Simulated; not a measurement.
**MnS (F-43m): scan of the Hubbard U**

What does the Hubbard U change in MnS (F-43m)? Aim: a scan of the Hubbard U, for MnS (F-43m), run from a script.

Program: an electronic-structure code through its Python package. Level of theory: DFT PBEsol+U+D4, plane waves, PAW. These are calculated values, not measurements.

## Step 1: The structure

It takes space group F-43m (No. 216, cubic). Conventional cell: a = 5.600 Å, b = 5.600 Å, c = 5.600 Å, α = 90.00°, β = 90.00°, γ = 90.00°. Mn (site symmetry -43m) is surrounded by 4 S at 2.42 Å. Around S (site symmetry -43m) lie 4 Mn at 2.42 Å.

The script reads mns.xyz:

```xyz
2
Lattice="0.0 2.8 2.8 2.8 0.0 2.8 2.8 2.8 0.0" Properties=species:S:1:pos:R:3:initial_magmoms:R:1 pbc="T T T"
Mn    0.00000000    0.00000000    0.00000000  2.80
S     1.40000000    1.40000000    1.40000000  0.00
```

## Step 2: Script

mns.py reads:

```python
# -*- coding: utf-8 -*-
"""How gap and moments of MnS follow the Hubbard U."""

import warnings

import dft as az
import numpy as np
import pandas as pd


def count_gap(report):
    # lowest empty less highest filled band, counting bands; zero where they overlap
    return max(report.get("gap_by_band_count_ev") or 0.0, 0.0)


def main():
    warnings.simplefilter("ignore", az.DeckWarning)

    structure = az.Crystal.from_extxyz("mns.xyz")

    model = structure.calculation()
    model = model.functional("pbesol", dispersion="D4")
    model = model.basis(630).kpoints(6)
    model = model.occupations("Methfessel-Paxton", width=0.2).spin("collinear")
    model = model.mixing("msr1").scf(tolerance=1e-09, extra_bands=8, lower_state_search="standard")
    model = model.band_table()
    rows = []
    for u in [0.0, 1.5, 3.0, 4.5, 6.0]:
        r = model.hubbard("Mn", "d", u_eff=u).run().report
        shell = r["hubbard"]["n_scf"]
        rows.append((u, count_gap(r), sum(shell) / len(shell), max(abs(m) for m in r["site_moments_mub"]), r["n_iterations"]))
    print(pd.DataFrame(rows, columns=["U_eff eV", "gap by band count eV", "Mn d occupation (projector)", "largest moment muB", "iterations"]).round(4).to_string(index=False))


if __name__ == "__main__":
    main()
```

## Step 3: The run

The run is started by

```sh
$ python mns.py
```

The program printed:

```text
 U_eff eV  gap by band count eV  Mn d occupation (projector)  largest moment muB  iterations
      0.0                0.0000                       5.3829              4.1156          14
      1.5                0.3538                       5.3081              4.2550          16
      3.0                0.9300                       5.2645              4.3100          13
      4.5                1.1768                       5.2257              4.3562          15
      6.0                1.2942                       5.1923              4.3940          13
```

Wall time 32 s (1 thread of Arm Neoverse V2, shared host); peak memory 0.49 GiB.

## Step 4: Run by run

The 5 runs, in the order started:

```csv
run,U (eV),energy (eV/atom),moment (μB/cell),SCF cycles,CPU time (s)
1,0.0,-2377.3462,4.86,14,6.3
2,1.5,-2377.1954,5.00,16,6.5
3,3.0,-2377.0700,5.00,13,5.6
4,4.5,-2376.9619,5.00,15,6.5
5,6.0,-2376.8688,5.00,13,5.6
```

Energies are free energies F = E - TS of the smeared occupations. Totals hang on functional and potentials, so only runs at one level compare.

## Step 5: Summary of results

| quantity | value |
| --- | --- |
| runs compared | 5 |

In words: From U = 0 to 6 eV the largest site moment goes from 4.12 to 4.39 μB. Notes:
- The magnetic order follows from the starting moments and needn't be the lowest.
- U, its shell and the double counting are chosen to explore, and aren't derived for this compound.
- With one magnetic atom the cell can hold only ferromagnetic order.
- Shell occupations and the effect of U depend on the projectors; a run with no .spin step is spin-unpolarised, and each U may end in a state that isn't the lowest.
